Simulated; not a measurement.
# HfAu: from a guess to a relaxed structure

The task: take a trial cell of HfAu to zero force and stress.

Computed with an electronic-structure code (DFT PBE, scalar-relativistic, plane waves, PAW, unless a step's input says otherwise).

**1. The starting structure**

Symmetry: P-6m2, No. 187, hexagonal system. Conventional cell: a = 5.881 Å, b = 5.881 Å, c = 14.000 Å, α = 90.00°, β = 90.00°, γ = 120.00°. Around Hf (site symmetry -6m2) lie 3 Au at 3.40 Å. Au (site symmetry -6m2) has 3 Hf at 3.40 Å as nearest neighbours.

Coordinates:

```cif
data_structure
_symmetry_space_group_name_H-M 'P-6m2'
_symmetry_Int_Tables_number 187
_cell_length_a 5.8813
_cell_length_b 5.8813
_cell_length_c 14.0000
_cell_angle_alpha 90.000
_cell_angle_beta 90.000
_cell_angle_gamma 120.000
_cell_volume 419.38
loop_
_atom_site_label
_atom_site_type_symbol
_atom_site_symmetry_multiplicity
_atom_site_Wyckoff_symbol
_atom_site_fract_x
_atom_site_fract_y
_atom_site_fract_z
_atom_site_occupancy
Hf1 Hf 1 b 0.00000 0.00000 0.50000 1
Au1 Au 1 f 0.66667 0.33333 0.50000 1
```

A structure generator made this guess: species swapped into a sheet modelled on a layer of BeSi, with Au on the Be sites and Hf on the Si sites. The dimensions are guesses.

Only a and b are periodic; c spans vacuum, so the box's volume, pressure and space group aren't properties of the sheet.

**2. A first look at the guess**

input.yaml reads:

```yaml
crystal:
  lattice:
    - [5.88133753, 0.0, 0.0]
    - [-2.94066876, 5.09338823, 0.0]
    - [0.0, 0.0, 14.0]
  atoms:
    - { symbol: Hf, position: [0.0, 0.0, 0.5] }
    - { symbol: Au, position: [0.66666667, 0.33333333, 0.5] }
  periodic: [true, true, false]
basis:
  ecutwfc: 420
kpoints:
  mp_grid: { grid: [3, 3, 1] }
hamiltonian:
  xc: pbe
scf:
  occupations: { method: gaussian, width: 0.1 }
  lower_state_search: "off"
output:
  forces: true
  stress: true
  eigenvalues: true
```

The run is started by

```sh
> dft run input.yaml --threads 1 --pin off --max-ram 2048MiB --backend cpu --events-out ev --progress --plain --runs-dir out
```

Log, cut to the lines that bear on the results:

```text
Warning: crystal.periodic: the lattice vector that does not repeat stood 0.000° off the slab's normal, 14.000 Å along it as the deck builds it. The run solves the slab on a vector along the normal, 23.800 Å long, with every atom where it was (on the deck's vector they left 14.00 Å outside [...]
Warning: the atoms were moved onto the symmetric positions of the space group found under crystal.symmetry.tolerance 1.0e-5 (fractional; no operation is sought that the atoms, as they stand in a round, miss by more than twice it, and no atom is moved by as much as it), and the run uses [...]
Warning: RAYON_NUM_THREADS=1 ignored (pool sized by the plan → 1); use --threads N
[...]
Pseudopotentials: kind: paw
Pseudopotential: Hf, paw, valence charge 26, recommended cutoff 420 eV (normal), Hf.paw
Pseudopotential: Au, paw, valence charge 19, recommended cutoff 420 eV (normal), Au.paw
Functional definition: PBE
[...]
Crystal: 2 atoms, lattice volume = 712.951 Å³
[...]
Bands: 27, of which v1, the nominal top of the filled ones, is band 23 counted from 1 (22 counted from 0)
Symmetry: 12 space group operations
Space group: P-6m2 (ITA 187), of the structure as read, at distance tolerance 8.9e-5 Å
k-points: 3 of 9 (time reversal used)
[...]
SCF iter   1: F=—  HF=-28864.958662 eV  |F-HF|=—  |Δ(HF+E_count)|=         —  Δρ=3.89e-3  dr2=2.84e-1  ethr=1.77e-3  ⟨swp⟩=9.0  Hψ=394  notcnv=0
[...]
SCF iter  10: F=-28864.905927 eV  HF=-28864.905927 eV  |F-HF|=1.14e-9  |Δ(HF+E_count)|=   1.80e-7  Δρ=2.73e-6  dr2=6.40e-8  ethr=2.22e-10  ⟨swp⟩=9.0  Hψ=479  notcnv=0
[...]
SCF converged after 10 iterations
Free energy (F): -28864.905927 eV
[...]
E sigma→0 (E₀):  -28864.881836 eV
Entropy (-TS):   -0.048182 eV (-24.091 meV/atom)
Fermi energy:    -3.978813 eV
[...]
--- Forces (eV/Å), atoms counted from 1 ---
  atom   1  Hf     0.00000000     0.00000000     0.00000000
  atom   2  Au     0.00000000     0.00000000     0.00000000
[...]
--- 2D stress c σ (N/m, compression-positive) ---
       -3.614553       0.000000       0.000000
        0.000000      -3.614553       0.000000
        0.000000       0.000000       0.000000
  P = ½ c Tr σ = -3.6146 N/m
--- Band table (eV) ---
[...]
```

Wall time 11 s (1 thread of Arm Neoverse N1, shared host); peak memory 0.59 GiB.

Read-out: largest force 0.00 eV/Å, gap on this mesh none (metal). A cheap, loose relaxation comes first.

**3. A loose first relaxation**

Changes to input.yaml since step 2:

```diff
@@ -22 +22,6 @@
   eigenvalues: true
+relax:
+  adjacent_minimum: "off"
+  f_tol: 0.04
+  max_steps: 70
+  cell: { stress_2d_tol: 0.16 }
```

The run is started by

```sh
> dft run input.yaml --threads 1 --pin off --max-ram 2048MiB --backend cpu --events-out ev --progress --plain --runs-dir out
```

Log:

```text
Warning: crystal.periodic: the lattice vector that does not repeat stood 0.000° off the slab's normal, 14.000 Å along it as the deck builds it. The run solves the slab on a vector along the normal, 23.800 Å long, with every atom where it was (on the deck's vector they left 14.00 Å outside them, and the widest stretch free of ions among them is 0.00 Å). A fractional position that the run reports is one of the run's cell, which starts as this one, and not of the deck's: it goes into a deck with that cell's vectors. The slab on that cell runs as it stands in a deck that lists each atom with its symbol and moment, types crystal.periodic and leaves out crystal.checkpoint, crystal.saddle_side, crystal.structure_sha256, crystal.space_group, crystal.setting, crystal.reduce_to_primitive, crystal.supercell, crystal.defects and each atom's wyckoff. Where those keys changed the vectors of the plane, lay the indices of each lattice_plane and lattice_line anew on these rows. Along the normal they count this vector already. An outside_sphere can name other atoms there (type this run's as sites). In the order of the run's atom list the slab is: crystal.lattice: [[5.88133753, 0.0, 0.0], [-2.94066876, 5.09338823, 0.0], [0.0, -0.0, 23.8]]; position: [0.0, 0.0, 0.29411764705882354]; position: [0.66666667, 0.33333333000000004, 0.29411764705882354];
Warning: the atoms were moved onto the symmetric positions of the space group found under crystal.symmetry.tolerance 1.0e-5 (fractional; no operation is sought that the atoms, as they stand in a round, miss by more than twice it, and no atom is moved by as much as it), and the run uses the moved positions. Before a round's move an operation carried an atom to 2.94e-8 Å from where it should land, the largest such distance. Atom 1 (counting from 0) moved farthest, by 3.40e-8 Å; the longest move in fractions of the cell, of whichever atom, is 4.7e-4 of the tolerance, in 1 round. To run the atoms as typed, lower crystal.symmetry.tolerance until the operations that they miss are no longer found, or set crystal.symmetry.detect: false (a key that needs symmetry detection or time reversal refuses this as the deck is read). The cell that the run holds for the slab and the positions used, fractions of it, in the order of the run's atom list, to be typed as slab_cell_height_set says: crystal.lattice: [[5.881337830677779, -2.8867514431045288e-9, 0.0], [-2.94066891283889, 5.093387971048794, 0.0], [0.0, 0.0, 23.8]]; position: [-1.3877787807814457e-17, 2.3129647035674605e-18, 0.29411764705882354]; position: [0.6666666666666666, 0.3333333333333333, 0.29411764705882354]; The lattice was moved too: crystal.lattice misses the space group found at crystal.symmetry.tolerance 1.0e-5 in a digit that the deck types, which is why this is a warning: making the lattice exact moves one of its numbers by a whole unit of that number's last typed decimal, or more. The operation that it misses by the most changes a squared length by the fraction 1.78e-7. The run uses the lattice that is a stretch of the typed one, with no rotation, onto the one that keeps every operation to a double's rounding (on a very oblique basis the stretch itself rounds by more); the deck's lattice vector that moved farthest moved by 3.01e-7 Å. To run the lattice as typed, set crystal.symmetry.tolerance under 1.96e-9, the least fraction by which an operation that the lattice misses changes a squared length (the same key also sets how far an atom may lie from its image, so lowering it can lose operations that the atoms keep only within it), or set crystal.symmetry.detect: false, as for the atoms. crystal.lattice made exact, in Å and degrees: [[5.881337830677779, -2.8867514431045288e-9, 0.0], [-2.94066891283889, 5.093387971048794, 0.0], [0.0, 0.0, 23.8]]. It is of the cell that the run set for the slab: pasted over the deck's crystal.lattice together with the atoms' positions on it (this notice's atoms.positions_frac where the atoms moved, else slab_cell_height_set's deck.positions_frac) it runs the same cell (given as lengths and angles, that cell in the form's own orientation, a rigid turn of the misfit's size from the one run here, for which a checkpoint.post_process_only pass over this run's state can be refused: where this run relaxes nothing, give such a pass this deck's own crystal.lattice, as typed; behind a relaxation, as crystal.lattice, the state's own cell, identity.cell in its checkpoint.json), and a matrix so pasted ends this notice, except on a very skew basis of the lattice, where the rounding of the pasted numbers themselves can read as a misfit: the cell is then moved again, and that move is told again. The lattice as run is in this notice's lattice.as_run_ang field (Run.prep()["deck_notices"] in Python, the deck_notice line of an events file, deck_notices of dft run --dry-run=json, or deck_notices in record.json in the deck's checkpoint.write directory).
Warning: RAYON_NUM_THREADS=1 ignored (pool sized by the plan → 1); use --threads N
crystal.periodic: the lattice vector that does not repeat stood 0.000° off the slab's normal, 14.000 Å along it as the deck builds it. The run solves the slab on a vector along the normal, 23.800 Å long, with every atom where it was (on the deck's vector they left 14.00 Å outside them, and the widest stretch free of ions among them is 0.00 Å). A fractional position that the run reports is one of the run's cell, which starts as this one, and not of the deck's: it goes into a deck with that cell's vectors. The slab on that cell runs as it stands in a deck that lists each atom with its symbol and moment, types crystal.periodic and leaves out crystal.checkpoint, crystal.saddle_side, crystal.structure_sha256, crystal.space_group, crystal.setting, crystal.reduce_to_primitive, crystal.supercell, crystal.defects and each atom's wyckoff. Where those keys changed the vectors of the plane, lay the indices of each lattice_plane and lattice_line anew on these rows. Along the normal they count this vector already. An outside_sphere can name other atoms there (type this run's as sites). In the order of the run's atom list the slab is: crystal.lattice: [[5.88133753, 0.0, 0.0], [-2.94066876, 5.09338823, 0.0], [0.0, -0.0, 23.8]]; position: [0.0, 0.0, 0.29411764705882354]; position: [0.66666667, 0.33333333000000004, 0.29411764705882354];
Engine: dft, aarch64-unknown-linux-gnu
[... 4 set-up lines as earlier in the session ...]
  parameter kappa = 0.804
  parameter beta = 0.06672455060314922
  exchange = pbe_x(kappa = kappa, mu = beta*pi^2/3)
  correlation = pbe_c(beta = beta)
Crystal: 2 atoms, lattice volume = 712.951 Å³
Basis set: ecut = 420 eV, 13915 PW (Γ), exchange–correlation on 80×80×320 points (8 copies of the dense FFT grid, shifted against one another)
Bands: 27, of which v1, the nominal top of the filled ones, is band 23 counted from 1 (22 counted from 0)
[... 2 set-up lines as earlier in the session ...]
k-points: 3 of 9 (time reversal used)
Non-local potential: Hf, projectors of the file, l = 0: 3, l = 1: 2, l = 2: 2, l = 3: 3
Non-local potential: Au, projectors of the file, l = 0: 3, l = 1: 2, l = 2: 2, l = 3: 1
PAW form: soft (Blöchl's): semilocal exchange-correlation on the pseudo side does not see the compensation charge
PAW one-centre angular grid: Hf, 590 points (default); XC on 64 Gauss nodes
PAW one-centre angular grid: Au, 590 points (default); XC on 64 Gauss nodes
Initial density: superposition of atomic densities (neutral atoms: chi_scale 0, normalization atom), corrected by the library's trained network
Initial wavefunctions: pseudopotential atomic-orbital guess
Functional: x = pbe(κ = 0.804, μ = 0.2195149727645171), c = pbe(β = 0.06672455060314922)
SCF iter   1: F=—  HF=-28864.958663 eV  |F-HF|=—  |Δ(HF+E_count)|=         —  Δρ=3.89e-3  dr2=2.84e-1  ethr=1.77e-3  ⟨swp⟩=9.0  Hψ=394  notcnv=0
preconditioner: auto → LDOS  [insulator: Δε(μ)=0.232 eV  Ē_g=9.068 eV  σ=0.100 eV  W_gap=0.74  n_scr=66 (ndim 8)  ℏωp=7.5 eV  f_vac=0.815  D(μ)=11.22/eV (n_scr^D=66)  ε∞_Penn≈1.7  β→1.0]
SCF iter   2: F=—  HF=-28864.958776 eV  |F-HF|=—  |Δ(HF+E_count)|=   1.13e-4  Δρ=5.26e-3  dr2=2.71e-1  ethr=6.32e-4  ⟨swp⟩=3.3  Hψ=171  notcnv=0
SCF iter   3: F=—  HF=-28864.911427 eV  |F-HF|=—  |Δ(HF+E_count)|=   4.73e-2  Δρ=1.58e-3  dr2=3.84e-2  ethr=6.02e-4  ⟨swp⟩=2.3  Hψ=118  notcnv=0
SCF iter   4: F=—  HF=-28864.907445 eV  |F-HF|=—  |Δ(HF+E_count)|=   3.98e-3  Δρ=6.82e-4  dr2=8.84e-3  ethr=8.53e-5  ⟨swp⟩=2.3  Hψ=124  notcnv=0
SCF iter   5: F=—  HF=-28864.906173 eV  |F-HF|=—  |Δ(HF+E_count)|=   1.27e-3  Δρ=3.52e-4  dr2=9.50e-4  ethr=1.96e-5  ⟨swp⟩=3.3  Hψ=168  notcnv=0
SCF iter   6: F=—  HF=-28864.906075 eV  |F-HF|=—  |Δ(HF+E_count)|=   9.84e-5  Δρ=2.17e-4  dr2=6.83e-4  ethr=2.11e-6  ⟨swp⟩=2.7  Hψ=164  notcnv=0
SCF iter   7: F=—  HF=-28864.905928 eV  |F-HF|=—  |Δ(HF+E_count)|=   1.47e-4  Δρ=1.18e-4  dr2=2.14e-4  ethr=1.52e-6  ⟨swp⟩=2.3  Hψ=134  notcnv=0
SCF iter   8: F=—  HF=-28864.905913 eV  |F-HF|=—  |Δ(HF+E_count)|=   1.47e-5  Δρ=4.17e-5  dr2=8.79e-6  ethr=4.75e-7  ⟨swp⟩=2.7  Hψ=117  notcnv=0
SCF iter   9: F=—  HF=-28864.905927 eV  |F-HF|=—  |Δ(HF+E_count)|=   1.39e-5  Δρ=1.08e-5  dr2=2.14e-6  ethr=1.95e-8  ⟨swp⟩=3.0  Hψ=166  notcnv=0
SCF iter  10: F=-28864.905927 eV  HF=-28864.905927 eV  |F-HF|=1.73e-9  |Δ(HF+E_count)|=   1.82e-7  Δρ=2.73e-6  dr2=6.41e-8  ethr=2.22e-10  ⟨swp⟩=9.0  Hψ=482  notcnv=0
SCF 1 converged in 10 iterations: F = -28864.905927 eV  dr2 = 6.41e-8
relax step   1: F+E_penalty+E_count = -28864.90592721 eV  Δ(F+E_penalty+E_count) = +0.000e0 eV  max|allowed force component| = 7.401e-17 eV/Å  Δτ_max = 0.0000 Å  P = -3.615 N/m  Ω = 712.951 Å³  fix = [c, alpha, beta]  reactions: c -0.000 N/m  (10 SCF iters, dr2 threshold 1.00e-7 eV, accepted)
[... from here on, the SCF cycles and remarks between the steps are left out ...]
relax step   2: F+E_penalty+E_count = -28865.59403910 eV  Δ(F+E_penalty+E_count) = -6.881e-1 eV  max|allowed force component| = 1.052e-16 eV/Å  Δτ_max = 0.0000 Å  P = -4.092 N/m  Ω = 645.133 Å³  energy of the carried Pulay correction = +1.176e-3 eV  fix = [c, alpha, beta]  reactions: c -0.000 N/m  (9 SCF iters, dr2 threshold 2.00e-7 eV, accepted)
relax step   3: F+E_penalty+E_count = -28866.31874451 eV  Δ(F+E_penalty+E_count) = -7.247e-1 eV  max|allowed force component| = 1.041e-16 eV/Å  Δτ_max = 0.0000 Å  P = -4.461 N/m  Ω = 580.703 Å³  energy of the carried Pulay correction = +2.409e-3 eV  fix = [c, alpha, beta]  reactions: c -0.000 N/m  (11 SCF iters, dr2 threshold 2.00e-7 eV, accepted)
relax step   4: F+E_penalty+E_count = -28867.03708866 eV  Δ(F+E_penalty+E_count) = -7.183e-1 eV  max|allowed force component| = 1.076e-16 eV/Å  Δτ_max = 0.0000 Å  P = -4.280 N/m  Ω = 519.662 Å³  energy of the carried Pulay correction = +3.696e-3 eV  fix = [c, alpha, beta]  reactions: c -0.000 N/m  (11 SCF iters, dr2 threshold 2.00e-7 eV, accepted)
relax step   5: F+E_penalty+E_count = -28867.57009142 eV  Δ(F+E_penalty+E_count) = -5.330e-1 eV  max|allowed force component| = 5.667e-17 eV/Å  Δτ_max = 0.0000 Å  P = -2.374 N/m  Ω = 462.010 Å³  energy of the carried Pulay correction = +5.034e-3 eV  fix = [c, alpha, beta]  reactions: c -0.000 N/m  (11 SCF iters, dr2 threshold 2.00e-7 eV, accepted)
relax step   6: F+E_penalty+E_count = -28867.60923731 eV  Δ(F+E_penalty+E_count) = -3.915e-2 eV  max|allowed force component| = 2.082e-17 eV/Å  Δτ_max = 0.0000 Å  P = +2.567 N/m  Ω = 407.747 Å³  energy of the carried Pulay correction = +6.418e-3 eV  fix = [c, alpha, beta]  reactions: c +0.000 N/m  (11 SCF iters, dr2 threshold 2.00e-7 eV, accepted)
relax step   7: F+E_penalty+E_count = -28867.67930069 eV  Δ(F+E_penalty+E_count) = -7.006e-2 eV  max|allowed force component| = 5.898e-17 eV/Å  Δτ_max = 0.0000 Å  P = -0.010 N/m  Ω = 430.158 Å³  energy of the carried Pulay correction = +5.831e-3 eV  fix = [c, alpha, beta]  reactions: c -0.000 N/m  (10 SCF iters, dr2 threshold 2.00e-7 eV, accepted)
relax step   8: F+E_penalty+E_count = -28867.67614023 eV  Δ(F+E_penalty+E_count) = +3.160e-3 eV  max|allowed force component| = 5.782e-17 eV/Å  Δτ_max = 0.0000 Å  P = -0.014 N/m  Ω = 430.158 Å³  fix = [c, alpha, beta]  reactions: c -0.000 N/m  stress off target by 1.36e-2 N/m on what of the cell is left free  SCF on the basis re-selected at this cell (its energy is not comparable with the rows above)  (10 SCF iters)
basis re-selected at this cell: Δ(F+E_penalty+E_count) = +3.160e-3 eV, ΔP = -0.003 N/m vs the last step (what re-selecting the basis moved, of the pressure what is left beyond the Pulay correction that the steps carried, after the strain that the cell walked since its last selection, with what the two solves' SCF thresholds leave and, on support functions, any second-order correction that the steps lacked; it is no measure of the basis error at this ecutwfc). The dense FFT grid was sized anew with the basis: this SCF ran on 32×32×160 points, the steps before it on 40×40×160, so part of this shift can come from that change (see relax.cell in the input reference). This SCF's stress stands 1.36e-2 N/m from its target on what of the cell is left free (relax.cell.stress_2d_tol is 1.60e-1 N/m) and its largest allowed force component is 5.78e-17 eV/Å (relax.f_tol is 4.00e-2 eV/Å): within both
SCF converged after 10 iterations
Free energy (F): -28867.676140 eV
Harris-Foulkes:  -28867.676140 eV  (|F-HF|=1.38e-10)
Internal energy: -28867.620468 eV  (E = F + TS)
E sigma→0 (E₀):  -28867.648304 eV
Entropy (-TS):   -0.055673 eV (-27.836 meV/atom)
Fermi energy:    -3.982655 eV
--- Per-component energies (eV) ---
  E_band       = -1302.057903
  E_kinetic    = 1024.787499
  E_local      = -63182.248895  (includes V_loc(G=0)·N_el)
  E_nonlocal   = -1174.446005
  E_hartree    = 30752.909353
  E_xc         = -525.834397
  E_vxc        = -537.924888  (∫ρ·V_xc dr)
  E_paw        = -16632.545234  (= ΣΔE_a)
  E_vpaw       = 1061.953126  (= ΣTr[D̂ρ^β])
  E_aug_tail   = 0.001395  (compensation charges beyond the density's cutoff)
  E_ewald      = 20869.755816
  E_smearing   = -0.055673  (= −TS)
  E_closure    = -0.000000  (closes the sum)
  Σ components = -28867.676140   (vs F -28867.676140, Δ=0.00e0)
--- Forces (eV/Å), atoms counted from 1 ---
  atom   1  Hf     0.00000000     0.00000000     0.00000000
  atom   2  Au    -0.00000000    -0.00000000     0.00000000
  max |Σ_I F_I| component: 1.06e-16 eV/Å
--- 2D stress c σ (N/m, compression-positive) ---
       -0.013587       0.000000       0.000000
        0.000000      -0.013587       0.000000
        0.000000       0.000000       0.000000
  P = ½ c Tr σ = -0.0136 N/m
--- Band table (eV) ---
  k-point 0: bands = ["-110.2440", "-67.3837", "-61.7389", "-61.7389", "-61.4385", "-36.2891", "-35.8439", "-35.8439", "-17.4484", "-17.4172", "-17.4172", "-17.3221", "-17.3221", "-17.2051", "-17.1933", "-10.1505", "-8.8471", "-8.8471", "-8.5541", "-8.5541", "-8.0069", "-4.0711", "-4.0711", "-3.5524", "-3.3626", "-2.5373", "-2.5373"]
[... 2 lines left out ...]
--- Relaxed structure (7 steps of the walk, 7 accepted, 1 SCFs on fresh bases) ---
  F+E_penalty+E_count = -28867.67614023 eV   max|allowed force component| = 5.782e-17 eV/Å   (the final SCF, on the basis selected at the relaxed cell)
  cell:  # Å, volume = 430.1584 Å³
    - [4.568360726654483, -2.2422996834710048e-9, 0.0]
    - [-2.2841803613853533, 3.9563164440550707, 0.0]
    - [0.0, 0.0, 23.8]
  atoms:
    - { symbol: Hf, position: [-1.3877787807814463e-17, 2.3129647035674597e-18, 0.29411764705882354] }
    - { symbol: Au, position: [0.6666666666666667, 0.33333333333333337, 0.29411764705882354] }
```

It took 1.7 min on 1 thread of Arm Neoverse N1, shared host; peak memory 0.63 GiB.

Step by step:

```
step  energy from step 1 (eV/cell)  largest force component (eV/Å)  area (Å²)
   1                        0.0000                          0.0000     29.956
   2                       -0.6881                          0.0000     27.106
   3                       -1.4128                          0.0000     24.399
   4                       -2.1312                          0.0000     21.835
   5                       -2.6642                          0.0000     19.412
   6                       -2.7033                          0.0000     17.132
   7                       -2.7734                          0.0000     18.074
   8                       -2.7702                          0.0000     18.074
```

Step 1 is the start. The plane-wave basis is chosen anew at step 8, where the geometry repeats and the energy can jump. The program itself set the box along c to 23.8 Å, to cut off the images.

```
                                                before           after
                                 a (Å)           5.881           4.568
                                 b (Å)           5.881           4.568
                                 γ (°)           120.0           120.0
                        area (Å²/atom)           14.98            9.04
thickness between outermost nuclei (Å)            0.00            0.00
                 shortest distance (Å)           3.396           2.638
                           layer group  p-6m2 (No. 78)  p-6m2 (No. 78)
```

(Continued in part 2 of 2.)
